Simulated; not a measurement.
Runs of the program on TaF3. The structure is cubic, space group Pm-3m (No. 221). Conventional cell: a = 3.901 Å, b = 3.901 Å, c = 3.901 Å, α = 90.00°, β = 90.00°, γ = 90.00°. Around Ta (site symmetry m-3m) lie 6 F at 1.95 Å. F (site symmetry 4/mmm) has 2 Ta at 1.95 Å as nearest neighbours.

| level | U | cell | target pressure (GPa) | hubbard projectors | double counting | gap on the mesh (eV) | pressure (GPa) | relaxed volume (Å³/atom) |
| --- | --- | --- | --- | --- | --- | --- | --- | --- |
| PBE | - | relaxed to 30 GPa | 30 | - | - | none | 30.0 | - |
| PBE | - | relaxed | 0 | - | - | none | 0.0 | (a) |
| PBE+U | Ta d U = 6 eV | relaxed | - | ortho-atomic (the default) | fll (the default) | none | 0.0 | 18.03 |
| PBE+U | Ta d U = 2 eV | relaxed | - | ortho-atomic (the default) | fll (the default) | none | 0.0 | 17.70 |
| PBE | - | relaxed to 20 GPa | 20 | - | - | none | 20.0 | - |

Alike in all rows: task relaxation of cell and atoms; potentials or basis built-in PAW; no spin polarisation; k mesh 7 × 7 × 7; cutoff (eV) 420; smearing fermi-dirac 0.05 eV.

Task: Fill in the values left out.

Result: (a) 17.55.

Caveats: the plane-wave basis is chosen anew once the cell has moved, so the energies of steps on either side of that aren't comparable; the volume moved by over 15 % (some runs); the electronic state changed during the relaxation (some runs); U without spin polarisation on a metal has little footing (some runs).

A k mesh can miss the band edges, and the runs leave out spin-orbit coupling on Ta.

A gap of «none» marks a metal or a gap under the smearing width.

Wall times with 4 atoms in the input: PBE cell relaxation (3 runs), 9.7 to 18 s each on 2 threads of Arm Neoverse N1; PBE+U cell relaxation (2 runs), 16 to 17 s each on 2 threads of Arm Neoverse V1. Launch command: `dft run input.yaml --threads 2 --pin off --max-ram 5632MiB --backend cpu --events-out ev --progress --plain --runs-dir out`. This isn't a like-for-like benchmark. The hosts were shared, and the program was a development build.
